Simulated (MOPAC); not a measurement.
# PM6-DH+ run of SeF6 (SMILES F[Se](F)(F)(F)(F)F)

Aim: a geometry optimisation of SeF6. 

The calculation is run with MOPAC 23.2.5.

2 further runs of the same task are left out: 1 that didn't finish, 1 set aside as unsound or not needed.

**The experiment to reproduce.**

From CRC Handbook of Chemistry and Physics, for the gas at 298.15 K: heat of formation -267 kcal/mol.

How close the calculation comes is told below.

### 1 The system as given

SeF6 has 7 atoms, charge 0, and is taken as a singlet. SMILES: `F[Se](F)(F)(F)(F)F`. The shape comes from GFN2-xTB, which is rough for such elements, and wasn't checked as a minimum. The run starts from this shape.

Bond lengths: Se1–F2 1.714 Å, Se1–F3 1.713 Å, Se1–F4 1.714 Å, Se1–F5 1.713 Å, Se1–F6 1.712 Å, Se1–F7 1.713 Å. Some angles: F2–Se1–F3 180.0°, F2–Se1–F4 90.0°, F2–Se1–F5 90.0°, F2–Se1–F6 90.0°, F2–Se1–F7 90.0°, F3–Se1–F4 90.0°, F3–Se1–F5 90.0°, F3–Se1–F6 90.0°, F3–Se1–F7 90.0°, F4–Se1–F5 179.9°.

### 2 A structure relaxation at PM6-DH+

mol.xyz

```xyz
7
optimise of F6Se
Se    -0.000150     0.000300    -0.000240
F     -0.018390    -0.009460     1.713390
F      0.018660     0.010840    -1.712880
F      1.713870     0.004190     0.018500
F     -1.713160    -0.006030    -0.018310
F     -0.006510     1.712680     0.009130
F      0.005690    -1.712520    -0.009600
```

input.mop

```
PM6-DH+ CYCLES=200 EF CHARGE=0 AUX(PRECISION=6) T=10M THREADS=1
optimise of F6Se

Se -0.00015 1  0.00030 1 -0.00024 1
F  -0.01839 1 -0.00946 1  1.71339 1
F   0.01866 1  0.01084 1 -1.71288 1
F   1.71387 1  0.00419 1  0.01850 1
F  -1.71316 1 -0.00603 1 -0.01831 1
F  -0.00651 1  1.71268 1  0.00913 1
F   0.00569 1 -1.71252 1 -0.00960 1
```

Launch:

```sh
$ obabel mol.xyz -omop -xk "PM6-DH+ CYCLES=200 EF CHARGE=0 AUX(PRECISION=6) T=10M THREADS=1" -O input.mop
$ mopac input.mop
```

input.out:

```text
MOPAC v23.2.5
PM6-DH+ CALCULATION RESULTS

 *  PM6-DH+    - CORRECT DISPERSION AND HYDROGEN BOND TERMS USING PM6-DH+
 *
 *
 *
 *                 CHARGE ON SYSTEM = 0
 *
 *
 *
 *  EF         - USE EF ROUTINE FOR MINIMUM SEARCH
 *  THREADS=1  - MULTI-THREADING NOT USED
 *  CYCLES=    - DO A MAXIMUM OF 200 STEPS
 *  AUX        - OUTPUT AUXILIARY INFORMATION
PM6-DH+ CYCLES=200 EF CHARGE=0 AUX(PRECISION=6) T=10M THREADS=1
 optimise of F6Se

   ATOM   CHEMICAL          X               Y               Z
  NUMBER   SYMBOL      (ANGSTROMS)     (ANGSTROMS)     (ANGSTROMS)

     1      Se         -0.00015000  *   0.00030000  *  -0.00024000  *
     2       F         -0.01839000  *  -0.00946000  *   1.71339000  *
     3       F          0.01866000  *   0.01084000  *  -1.71288000  *
     4       F          1.71387000  *   0.00419000  *   0.01850000  *
     5       F         -1.71316000  *  -0.00603000  *  -0.01831000  *
     6       F         -0.00651000  *   1.71268000  *   0.00913000  *
     7       F          0.00569000  *  -1.71252000  *  -0.00960000  *

          CARTESIAN COORDINATES

    NO.       ATOM           X           Y           Z

     1        Se         -0.0002      0.0003     -0.0002
     2         F         -0.0184     -0.0095      1.7134
     3         F          0.0187      0.0108     -1.7129
     4         F          1.7139      0.0042      0.0185
     5         F         -1.7132     -0.0060     -0.0183
     6         F         -0.0065      1.7127      0.0091
     7         F          0.0057     -1.7125     -0.0096

 "Third-Generation Hydrogen-Bonding Corrections for Semiempirical QM Methods and Force Fields"

           Empirical Formula: Se F6  =     7 atoms

      MOLECULAR POINT GROUP   :   Oh

      RHF CALCULATION, NO. OF DOUBLY OCCUPIED LEVELS = 24

          Geometry optimization using EF

          *********************************************
          *                                           *
          *                 WARNING                   *
          *                                           *
          *********************************************

          Dispersion parameters missing for Selenium

          *********************************************
          *                                           *
          *              END OF WARNING               *
          *                                           *
          *********************************************

          DIAGONAL MATRIX USED AS START HESSIAN

 CYCLE:     1 TIME:   0.004 TIME LEFT: 10.00M  GRAD.:    37.788 HEAT: -255.5162
 CYCLE:     2 TIME:   0.004 TIME LEFT: 10.00M  GRAD.:    14.625 HEAT: -256.6729
 CYCLE:     3 TIME:   0.000 TIME LEFT: 10.00M  GRAD.:    14.216 HEAT: -256.7871
 CYCLE:     4 TIME:   0.008 TIME LEFT: 10.00M  GRAD.:     5.458 HEAT: -256.8488
 CYCLE:     5 TIME:   0.000 TIME LEFT: 10.00M  GRAD.:     2.907 HEAT: -256.8657
 CYCLE:     6 TIME:   0.004 TIME LEFT: 10.00M  GRAD.:     0.854 HEAT: -256.8729

     GRADIENT =  0.85434 IS LESS THAN CUTOFF =  1.00000

 -------------------------------------------------------------------------------
 PM6-DH+ CYCLES=200 EF CHARGE=0 AUX(PRECISION=6) T=10M THREADS=1
 optimise of F6Se

     GEOMETRY OPTIMISED USING EIGENVECTOR FOLLOWING (EF).
     SCF FIELD WAS ACHIEVED

                              PM6-DH+ CALCULATION

          FINAL HEAT OF FORMATION =       -256.87291 KCAL/MOL =   -1074.75625 KJ/MOL

          COSMO AREA              =        115.98 SQUARE ANGSTROMS
          COSMO VOLUME            =        105.61 CUBIC ANGSTROMS

          GRADIENT NORM           =          0.85434          =       0.32291 PER ATOM
          IONIZATION POTENTIAL    =         12.230547 EV
          HOMO LUMO ENERGIES (EV) =        -12.231 -1.948
          NO. OF FILLED LEVELS    =         24
          MOLECULAR WEIGHT        =        192.9504         POINT GROUP:  Oh

          MOLECULAR DIMENSIONS (Angstroms)

            Atom       Atom       Distance
            F     5    F     4     3.36922
            F     6    F     7     3.36890
            F     2    F     3     3.36863

          SCF CALCULATIONS        =         10

          WALL-CLOCK TIME         =      0.031 SECONDS
          COMPUTATION TIME        =      0.032 SECONDS

   ATOM   CHEMICAL          X               Y               Z
  NUMBER   SYMBOL      (ANGSTROMS)     (ANGSTROMS)     (ANGSTROMS)

     1      Se          0.00008417  *   0.00041395  *   0.00010047  *
     2       F         -0.01822942  *  -0.00912862  *   1.68429082  *
     3       F          0.01855502  *   0.01059337  *  -1.68408551  *
     4       F          1.68458133  *   0.00424287  *   0.01790392  *
     5       F         -1.68443240  *  -0.00594420  *  -0.01792995  *
     6       F         -0.00632762  *   1.68426700  *   0.00900746  *
     7       F          0.00553571  *  -1.68456273  *  -0.00965084  *

                             CARTESIAN COORDINATES

   1   Se        0.000084165     0.000413952     0.000100467
   2    F       -0.018229423    -0.009128620     1.684290823
   3    F        0.018555018     0.010593374    -1.684085508
   4    F        1.684581329     0.004242865     0.017903917
   5    F       -1.684432400    -0.005944202    -0.017929947
   6    F       -0.006327618     1.684267004     0.009007463
   7    F        0.005535711    -1.684562732    -0.009650844

           Empirical Formula: Se F6  =     7 atoms

      MOLECULAR POINT GROUP   :   Oh

                  EIGENVALUES
 -39.70599 -39.70448 -39.70212 -38.77136 -38.11606 -38.11496 -18.95541 -17.84692
 -17.84673 -17.84536 -15.03272 -15.03217 -15.03178 -14.89639 -14.89579 -14.89545
 -14.75936 -14.75902 -14.75867 -14.14995 -14.14978 -14.14898 -12.23143 -12.23055
  -1.94762   2.44341   2.44664   2.44680

              NET ATOMIC CHARGES AND DIPOLE CONTRIBUTIONS

  ATOM NO.   TYPE          CHARGE      No. of ELECS.   s-Pop       p-Pop
    1         Se           2.811452        3.1885     1.11447     2.07408
    2          F          -0.468470        7.4685     1.97393     5.49454
    3          F          -0.468570        7.4686     1.97393     5.49464
    4          F          -0.468592        7.4686     1.97395     5.49464
    5          F          -0.468676        7.4687     1.97395     5.49472
    6          F          -0.468366        7.4684     1.97389     5.49448
    7          F          -0.468778        7.4688     1.97399     5.49479
 DIPOLE           X         Y         Z       TOTAL
 POINT-CHG.     0.003     0.010     0.003     0.011
 HYBRID         0.000     0.000     0.000     0.000
 SUM            0.003     0.010     0.003     0.011

          ATOMIC ORBITAL ELECTRON POPULATIONS

     Atom    s        px        py        pz
    1 Se   1.11447   0.69137   0.69136   0.69135
    2  F   1.97393   1.97932   1.97936   1.53585
    3  F   1.97393   1.97932   1.97936   1.53597
    4  F   1.97395   1.53589   1.97939   1.97935
    5  F   1.97395   1.53599   1.97939   1.97935
    6  F   1.97389   1.97934   1.53579   1.97934
    7  F   1.97399   1.97941   1.53597   1.97940

 *                    *
 * JOB ENDED NORMALLY *
 *                    *

 TOTAL JOB TIME:             0.03 SECONDS

 == MOPAC DONE ==
```

Run time: 0.06 s. Hardware: 1 thread of Arm Neoverse N1, shared host.

Step by step:

```csv
step,energy from the first frame kept (eV),largest force (eV/Å)
0,0.0000,0.6886
1,-0.0502,0.3833
2,-0.0551,0.4616
3,-0.0578,0.1405
4,-0.0585,0.0718
5,-0.0588,0.0310
```

After the run. Bond lengths: Se1–F2 1.684 Å, Se1–F3 1.684 Å, Se1–F4 1.685 Å, Se1–F5 1.685 Å, Se1–F6 1.684 Å, Se1–F7 1.685 Å. Some angles: F2–Se1–F3 180.0°, F2–Se1–F4 90.0°, F2–Se1–F5 90.0°, F2–Se1–F6 90.0°, F2–Se1–F7 90.0°, F3–Se1–F4 90.0°, F3–Se1–F5 90.0°, F3–Se1–F6 90.0°, F3–Se1–F7 90.0°, F4–Se1–F5 179.9°.

### 3 Summary of results

Level: PM6-DH+.

| quantity | value |
| --- | --- |
| dipole moment | 0.01 D |
| HOMO energy | -12.23 eV |
| LUMO energy | -1.95 eV |
| HOMO–LUMO gap | 10.28 eV |
| heat of formation | -256.9 kcal/mol |

At the final geometry: Bond lengths: Se1–F2 1.684 Å, Se1–F3 1.684 Å, Se1–F4 1.685 Å, Se1–F5 1.685 Å, Se1–F6 1.684 Å, Se1–F7 1.685 Å. Some angles: F2–Se1–F3 180.0°, F2–Se1–F4 90.0°, F2–Se1–F5 90.0°, F2–Se1–F6 90.0°, F2–Se1–F7 90.0°, F3–Se1–F4 90.0°, F3–Se1–F5 90.0°, F3–Se1–F6 90.0°, F3–Se1–F7 90.0°, F4–Se1–F5 179.9°. The optimisation took 5 steps and changed the energy by -0.059 eV. The measured heat of formation at 298 K is -267.0 kcal/mol (CRC Handbook of Chemistry and Physics); the method is off by +10.1 kcal/mol.
